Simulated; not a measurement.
# SiCl3 on Al (111), part 2 of 3

This session takes Al and sets out to find where and how strongly SiCl3 adsorbs.

DFT PBE+D3(BJ), scalar-relativistic, plane waves, PAW. Earlier steps stand in the parts before.

## Step 3: SiCl3 at the hollow (nearest Al) site

Contents of input.yaml:

```yaml
crystal:
  lattice:
    - [5.6324246418, 0.0, 0.0]
    - [-2.8162123209, 4.8778228247, 0.0]
    - [0.0, 0.0, 26.5994244874]
  atoms:
    - { symbol: Al, position: [0.3333333333, 0.1666666667, 0.3195557861] }
    - { symbol: Al, position: [0.3333333333, 0.6666666667, 0.3195557861] }
    - { symbol: Al, position: [0.8333333333, 0.1666666667, 0.3195557861] }
    - { symbol: Al, position: [0.8333333333, 0.6666666667, 0.3195557861] }
    - { symbol: Al, position: [0.6666666667, 0.3333333333, 0.406002308] }
    - { symbol: Al, position: [0.6666666667, 0.8333333333, 0.406002308] }
    - { symbol: Al, position: [0.1666666667, 0.3333333333, 0.406002308] }
    - { symbol: Al, position: [0.1666666667, 0.8333333333, 0.406002308] }
    - { symbol: Al, position: [0.0, 0.5, 0.4919478178] }
    - { symbol: Al, position: [0.0, 0.0, 0.4919478178] }
    - { symbol: Al, position: [0.5, 0.5, 0.4919478178] }
    - { symbol: Al, position: [0.5, 0.0, 0.4919478178] }
    - { symbol: Al, position: [0.3333333333, 0.6666666667, 0.5795319342] }
    - { symbol: Al, position: [0.3333333333, 0.1666666667, 0.5795319342] }
    - { symbol: Al, position: [0.8333333333, 0.6666666667, 0.5795319342] }
    - { symbol: Al, position: [0.8333333333, 0.1666666667, 0.5795319342] }
    - { symbol: Si, position: [0.0, 0.0, 0.654721531] }
    - { symbol: Cl, position: [-0.1162704362, -0.3849909706, 0.6810807965] }
    - { symbol: Cl, position: [0.3849909706, 0.2687205345, 0.6810807965] }
    - { symbol: Cl, position: [-0.2687205345, 0.1162704362, 0.6810807965] }
basis:
  ecutwfc: 420
kpoints:
  mp_grid: { grid: [6, 6, 1] }
hamiltonian:
  xc: pbe
  dispersion: d3bj
scf:
  occupations: { method: gaussian, width: 0.1 }
output:
  forces: true
  eigenvalues: true
  write_density: true
  write_potential: true
  elf: true
  volumetric_format: npy
relax:
  adjacent_minimum: "off"
  f_tol: 0.03
  max_steps: 70
  constraints: [{ sites: [0, 1, 2, 3, 4, 5, 6, 7] }]
efield:
  axis: 3
  dipole_correction: true
  ramp_width: 0.04
```

On the command line:

```
> dft run input.yaml --threads 2 --pin off --max-ram 5120MiB --backend cpu --events-out ev --progress --plain --runs-dir out
```

Standard output:

```text
Warning: RAYON_NUM_THREADS=2 ignored (pool sized by the plan → 2); use --threads N
Engine: dft, x86_64-unknown-linux-gnu
Pseudopotentials: kind: paw
Pseudopotential: Al, paw, valence charge 3, recommended cutoff 420 eV (normal), Al.paw
Pseudopotential: Si, paw, valence charge 4, recommended cutoff 420 eV (normal), Si.paw
Pseudopotential: Cl, paw, valence charge 7, recommended cutoff 420 eV (normal), Cl.paw
Functional definition: PBE
  parameter kappa = 0.804
  parameter beta = 0.06672455060314922
  exchange = pbe_x(kappa = kappa, mu = beta*pi^2/3)
  correlation = pbe_c(beta = beta)
Crystal: 20 atoms, lattice volume = 730.792 Å³
Basis set: ecut = 420 eV, 14309 PW (Γ), exchange–correlation on 80×80×360 points (8 copies of the dense FFT grid, shifted against one another)
Bands: 57, of which v1, the nominal top of the filled ones, is band 37 counted from 1 (36 counted from 0)
Symmetry: 3 space group operations
Space group: P3 (ITA 143), of the structure as read, at distance tolerance 9.0e-5 Å
k-points: 8 of 36 (time reversal used)
Non-local potential: Al, projectors of the file, l = 0: 2, l = 1: 2, l = 2: 1
Non-local potential: Si, projectors of the file, l = 0: 2, l = 1: 2, l = 2: 2
Non-local potential: Cl, projectors of the file, l = 0: 2, l = 1: 2, l = 2: 2
PAW form: soft (Blöchl's): semilocal exchange-correlation on the pseudo side does not see the compensation charge
PAW one-centre angular grid: Al, 110 points (default); XC on 64 Gauss nodes
PAW one-centre angular grid: Si, 110 points (default); XC on 64 Gauss nodes
PAW one-centre angular grid: Cl, 110 points (default); XC on 64 Gauss nodes
Initial density: superposition of atomic densities (neutral atoms: chi_scale 0, normalization atom), corrected by the library's trained network
Initial wavefunctions: pseudopotential atomic-orbital guess
Functional: x = pbe(κ = 0.804, μ = 0.2195149727645171), c = pbe(β = 0.06672455060314922)
SCF iter   1: F=—  HF=-12478.310719 eV  |F-HF|=—  |Δ(HF+E_count)|=         —  Δρ=3.16e-3  dr2=1.69e0  ethr=1.77e-3  p=-0.075 e·Å  D=-1.86e-2 V/Å  ΔV_dip=0.49 eV  dr2_dipole=5.54e-1  V_vac-E_F(+/−)=4.40/3.90 eV  ⟨swp⟩=12.6  Hψ=3173  notcnv=0  defer=6
efield: sawtooth ramp at fractional position 0.9803 (placed from the atoms, in the widest stretch of the axis that holds none; the zero of the levels goes with the place), width 0.0400; the density the first Hamiltonian is built on has a dipole p = -0.075 e·Å; the dipole correction subtracts the counter field D = -1.86e-2 V/Å, which shifts the + side's vacuum level by +0.49 eV against the − side's; the planar-averaged density in the ramp window peaks in size at 2.2e-5 e/Å³
preconditioner: auto → LDOS  [metal: Δε(μ)=0.029 eV  Ē_g=7.173 eV  σ=0.100 eV  W_gap=0.16  n_scr=80 (ndim 8)  ℏωp=11.2 eV  f_vac=0.482  D(μ)=7.57/eV (n_scr^D=28)  β→1.0]
SCF iter   2: F=—  HF=-12478.217104 eV  |F-HF|=—  |Δ(HF+E_count)|=   9.36e-2  Δρ=1.41e-3  dr2=6.38e-2  ethr=1.77e-3  p=0.034 e·Å  D=8.33e-3 V/Å  ΔV_dip=-0.22 eV  dr2_dipole=2.40e-2  V_vac-E_F(+/−)=3.71/3.94 eV  ⟨swp⟩=1.1  Hψ=530  notcnv=0  defer=67
SCF iter   3: F=—  HF=-12478.212858 eV  |F-HF|=—  |Δ(HF+E_count)|=   4.25e-3  Δρ=3.76e-4  dr2=4.33e-3  ethr=8.74e-5  p=0.008 e·Å  D=1.88e-3 V/Å  ΔV_dip=-0.05 eV  dr2_dipole=3.53e-4  V_vac-E_F(+/−)=3.88/3.93 eV  ⟨swp⟩=2.2  Hψ=625  notcnv=0  defer=90
SCF iter   4: F=—  HF=-12478.212541 eV  |F-HF|=—  |Δ(HF+E_count)|=   3.16e-4  Δρ=2.31e-4  dr2=9.38e-4  ethr=5.93e-6  p=0.016 e·Å  D=3.94e-3 V/Å  ΔV_dip=-0.10 eV  dr2_dipole=6.40e-5  V_vac-E_F(+/−)=3.81/3.92 eV  ⟨swp⟩=2.0  Hψ=689  notcnv=0  defer=84
SCF iter   5: F=—  HF=-12478.212314 eV  |F-HF|=—  |Δ(HF+E_count)|=   2.27e-4  Δρ=5.11e-5  dr2=5.89e-5  ethr=1.28e-6  p=0.013 e·Å  D=3.13e-3 V/Å  ΔV_dip=-0.08 eV  dr2_dipole=1.58e-5  V_vac-E_F(+/−)=3.83/3.92 eV  ⟨swp⟩=2.0  Hψ=652  notcnv=0  defer=81
SCF iter   6: F=-12478.212311 eV  HF=-12478.212314 eV  |F-HF|=3.63e-6  |Δ(HF+E_count)|=   2.17e-7  Δρ=2.04e-5  dr2=7.56e-6  ethr=3.08e-8  p=0.012 e·Å  D=3.02e-3 V/Å  ΔV_dip=-0.08 eV  dr2_dipole=1.34e-6  V_vac-E_F(+/−)=3.83/3.91 eV  ⟨swp⟩=41.4  Hψ=6579  notcnv=0
SCF 1 converged in 6 iterations: F = -12478.212311 eV  dr2 = 7.56e-6
relax step   1: F+E_penalty+E_count = -12478.21231064 eV  Δ(F+E_penalty+E_count) = +0.000e0 eV  max|allowed force component| = 3.099e0 eV/Å  Δτ_max = 0.0000 Å  (6 SCF iters, dr2 threshold 2.25e-5 eV, accepted)
[... from here on, the SCF cycles and remarks between the steps are left out ...]
relax step   2: F+E_penalty+E_count = -12479.60945931 eV  Δ(F+E_penalty+E_count) = -1.397e0 eV  max|allowed force component| = 1.443e0 eV/Å  Δτ_max = 0.1947 Å  (6 SCF iters, dr2 threshold 1.00e-4 eV, accepted)
relax step   3: F+E_penalty+E_count = -12480.25492190 eV  Δ(F+E_penalty+E_count) = -6.455e-1 eV  max|allowed force component| = 7.093e-1 eV/Å  Δτ_max = 0.1950 Å  (6 SCF iters, dr2 threshold 1.00e-4 eV, accepted)
relax step   4: F+E_penalty+E_count = -12480.54563664 eV  Δ(F+E_penalty+E_count) = -2.907e-1 eV  max|allowed force component| = 4.158e-1 eV/Å  Δτ_max = 0.2000 Å  (5 SCF iters, dr2 threshold 1.00e-4 eV, accepted)
relax step   5: F+E_penalty+E_count = -12480.61149278 eV  Δ(F+E_penalty+E_count) = -6.586e-2 eV  max|allowed force component| = 1.577e-1 eV/Å  Δτ_max = 0.1589 Å  (6 SCF iters, dr2 threshold 4.18e-5 eV, accepted)
relax step   6: F+E_penalty+E_count = -12480.61716868 eV  Δ(F+E_penalty+E_count) = -5.676e-3 eV  max|allowed force component| = 5.032e-2 eV/Å  Δτ_max = 0.0278 Å  (5 SCF iters, dr2 threshold 3.58e-6 eV, accepted)
relax step   7: F+E_penalty+E_count = -12480.61746488 eV  Δ(F+E_penalty+E_count) = -2.962e-4 eV  max|allowed force component| = 8.632e-2 eV/Å  Δτ_max = 0.0160 Å  (7 SCF iters, accepted)
relax step   8: F+E_penalty+E_count = -12480.61776638 eV  Δ(F+E_penalty+E_count) = -3.015e-4 eV  max|allowed force component| = 4.508e-3 eV/Å  Δτ_max = 0.0037 Å  (6 SCF iters, accepted)
SCF converged after 6 iterations
Free energy (F): -12480.617766 eV
Harris-Foulkes:  -12480.617766 eV  (|F-HF|=9.84e-9)
Internal energy: -12480.581752 eV  (E = F + TS)
E sigma→0 (E₀):  -12480.599759 eV
Entropy (-TS):   -0.036015 eV (-1.801 meV/atom)
Fermi energy:    1.095146 eV
Dipole field:    D = -0.051296 V/Å  (p = -0.207163 e·Å, saw-weighted, corrected)
Work function:   Φ+ = 5.3023 eV   Φ− = 3.9379 eV
Levels:          The Fermi level and band energies are counted from a zero that moves with the ramp; work functions are not
--- Per-component energies (eV) ---
  E_band       = -310.871899
  E_kinetic    = 889.887415
  E_local      = -21220.835508  (includes V_loc(G=0)·N_el)
  E_nonlocal   = 278.581849
  E_hartree    = 10331.777439
  E_xc         = -1010.481884
  E_vxc        = -873.529571  (∫ρ·V_xc dr)
  E_paw        = -9968.204440  (= ΣΔE_a)
  E_vpaw       = -51.720167  (= ΣTr[D̂ρ^β])
  E_aug_tail   = 0.000245  (compensation charges beyond the density's cutoff)
  E_efield     = 0.005313  (sawtooth field / dipole correction)
  E_vefield    = 3.194199  (∫n·V_field dr)
  E_ewald      = 8224.014557
  E_disp       = -5.326739  (pairwise vdW)
  E_smearing   = -0.036015  (= −TS)
  E_closure    = -0.000000  (closes the sum)
  Σ components = -12480.617766   (vs F -12480.617766, Δ=0.00e0)
--- Forces (eV/Å), atoms counted from 1 ---
  atom   1  Al     0.11540427     0.07187709    -0.06262521
  atom   2  Al    -0.00000000     0.00000000    -0.04695028
  atom   3  Al    -0.11994952     0.06400448    -0.06262521
  atom   4  Al     0.00454525    -0.13588157    -0.06262521
  atom   5  Al    -0.00000000     0.00000000    -0.09933692
  atom   6  Al     0.03026685     0.02377606     0.11015116
  atom   7  Al     0.00545725    -0.03809990     0.11015116
  atom   8  Al    -0.03572410     0.01432383     0.11015116
  atom   9  Al    -0.00024593    -0.00028196     0.00096354
  atom  10  Al    -0.00000000    -0.00000000     0.00195572
  atom  11  Al     0.00036715    -0.00007200     0.00096354
  atom  12  Al    -0.00012122     0.00035396     0.00096354
  atom  13  Al    -0.00000000    -0.00000000    -0.00173640
  atom  14  Al     0.00069054     0.00030746    -0.00129941
  atom  15  Al    -0.00007901    -0.00075175    -0.00129941
  atom  16  Al    -0.00061153     0.00044430    -0.00129941
  atom  17  Si     0.00000000    -0.00000000     0.00361064
  atom  18  Cl     0.00162559    -0.00426669     0.00029195
  atom  19  Cl     0.00288227     0.00354115     0.00029195
  atom  20  Cl    -0.00450786     0.00072554     0.00029195
  max |Σ_I F_I| component: 1.12e-5 eV/Å
--- Band table (eV; the first three rows and the last of 8) ---
  k-point 0: bands = ["-16.0034", "-14.6038", "-14.6038", "-10.0125", "-8.9869", "-7.8549", "-7.0774", "-5.2906", "-4.9430", "-4.9430", "-3.9863", "-3.9852", "-3.9852", "-3.9488", "-3.9130", "-3.9130", "-3.8227", "-3.1323", "-3.0904", "-3.0710", "-3.0710", "-2.8975", "-2.8975", "-2.8167", "-2.5772", "-2.5772", "-2.1945", "-1.7054", "-1.5511", "-1.5511", "-1.2314", "-1.2314", "-0.9399", "-0.8467", "-0.8467", "-0.3212", "0.8854", "0.8854", "0.9491", "1.1512", "1.2473", "1.2473", "2.1412", "2.8195", "2.8195", "3.2971", "3.5331", "3.5331", "3.5797", "4.4130", "5.1194", "5.1194", "5.1711", "5.7185", "5.9501", "6.1606", "6.3709"]
[... 3 lines left out ...]
--- Relaxed structure (8 steps of the walk, 8 accepted, 0 SCFs on fresh bases) ---
  F+E_penalty+E_count = -12480.61776638 eV   max|allowed force component| = 4.508e-3 eV/Å
  atoms:
    - { symbol: Al, position: [0.3333333333333333, 0.16666666666666666, 0.3195557861] }
    - { symbol: Al, position: [0.3333333333333333, 0.6666666666666667, 0.3195557861] }
    - { symbol: Al, position: [0.8333333333333335, 0.16666666666666663, 0.3195557861] }
    - { symbol: Al, position: [0.8333333333333334, 0.6666666666666667, 0.3195557861] }
    - { symbol: Al, position: [0.6666666666666669, 0.3333333333333333, 0.40600230800000003] }
    - { symbol: Al, position: [0.6666666666666667, 0.8333333333333334, 0.40600230800000003] }
    - { symbol: Al, position: [0.16666666666666666, 0.3333333333333333, 0.40600230800000003] }
    - { symbol: Al, position: [0.16666666666666663, 0.8333333333333334, 0.40600230800000003] }
    - { symbol: Al, position: [-0.0022235796474747715, 0.4987684565522442, 0.4903008770416207] }
    - { symbol: Al, position: [-4.446603486456038e-18, -1.693090112514589e-17, 0.49352777193231734] }
    - { symbol: Al, position: [0.5012315434477558, 0.4990079638002809, 0.4903008770416207] }
    - { symbol: Al, position: [0.500992036199719, 0.0022235796474747837, 0.4903008770416207] }
    - { symbol: Al, position: [0.3333333333333333, 0.6666666666666667, 0.5777898410891886] }
    - { symbol: Al, position: [0.33318304539197413, 0.16571518387568754, 0.5788634712690564] }
    - { symbol: Al, position: [0.8325321384837134, 0.666816954608026, 0.5788634712690564] }
    - { symbol: Al, position: [0.8342848161243126, 0.16746786151628656, 0.5788634712690564] }
    - { symbol: Si, position: [1.1285816562137548e-18, -1.693090112514589e-17, 0.664276536285764] }
    - { symbol: Cl, position: [-0.0008836512257062723, -0.3334196659071904, 0.6979166659754412] }
    - { symbol: Cl, position: [0.3334196659071903, 0.332536014681484, 0.6979166659754412] }
    - { symbol: Cl, position: [-0.33253601468148414, 0.0008836512257062387, 0.6979166659754412] }
```

Run time: 75 s. Hardware: 2 threads of Intel Xeon 6975P-C (Granite Rapids), shared host; peak memory 1.1 GiB.

Relaxation path:

```
step  E - E(step 1) (eV/cell)  largest force component (eV/Å)
   1                   0.0000                          3.0995
   2                  -1.3971                          1.4426
   3                  -2.0426                          0.7093
   4                  -2.3333                          0.4158
   5                  -2.3992                          0.1577
   6                  -2.4049                          0.0503
   7                  -2.4052                          0.0863
   8                  -2.4055                          0.0045
```

Step 1 is the start.

From the log: work function 5.30 eV (top face), 3.94 eV (bottom face); dipole along +c -0.207 e·Å per cell.

Density in a lattice plane of the grid's cell (edges 5.63 and 26.60 Å, at 0.001 of the third edge), which holds Al and Si and Cl.

Ten even steps from ' ' (0.00 e/Å³) to '@' (0.88 e/Å³):
```
            
            
            
            
        ..  
::::  **  @@
::::    ::--
::::::..::::
::::::::::::
  ::::  ::::
::::::::::::
::::::::::::
..::::..::::
..::::..::::
            
            
            
            
            
            
```
Columns run along the first of these edges and rows up along the second, over one cell in 6 and 20 even steps from the bottom left corner. Atoms in the plane (fractional): Al at (1.00, 0.49), Al at (0.50, 0.49), Si at (0.00, 0.66), Cl at (0.67, 0.70).

ELF in the same plane.

Values, 12 rows by 6 columns:
```
0.00 0.00 0.00 0.00 0.00 0.00
0.00 0.00 0.00 0.00 0.00 0.00
0.01 0.01 0.00 0.25 0.71 0.35
0.47 0.32 0.03 0.66 0.82 0.73
0.34 0.54 0.70 0.64 0.70 0.54
0.21 0.56 0.60 0.13 0.58 0.55
0.60 0.58 0.57 0.58 0.57 0.57
0.49 0.58 0.57 0.48 0.57 0.58
0.15 0.18 0.20 0.19 0.20 0.18
0.00 0.00 0.00 0.00 0.00 0.00
0.00 0.00 0.00 0.00 0.00 0.00
0.00 0.00 0.00 0.00 0.00 0.00
```
Columns run along the first of these edges and rows up along the second, over one cell in 6 and 12 even steps from the bottom left corner. Atoms in the plane (fractional): Al at (1.00, 0.49), Al at (0.50, 0.49), Si at (0.00, 0.66), Cl at (0.67, 0.70).

Both are smooth fields of the valence electrons: close to the nuclei they are not physical.

The highest ELF values outside the cores: 0.91 beside Si, off the lines to its neighbours, 0.9 Å from Si; 0.91 beside Cl, off the lines to its neighbours, 0.8 Å from Cl; 0.90 in the shell around Cl, 0.8 Å from Cl.

(Part 2 of 3 ends here.)
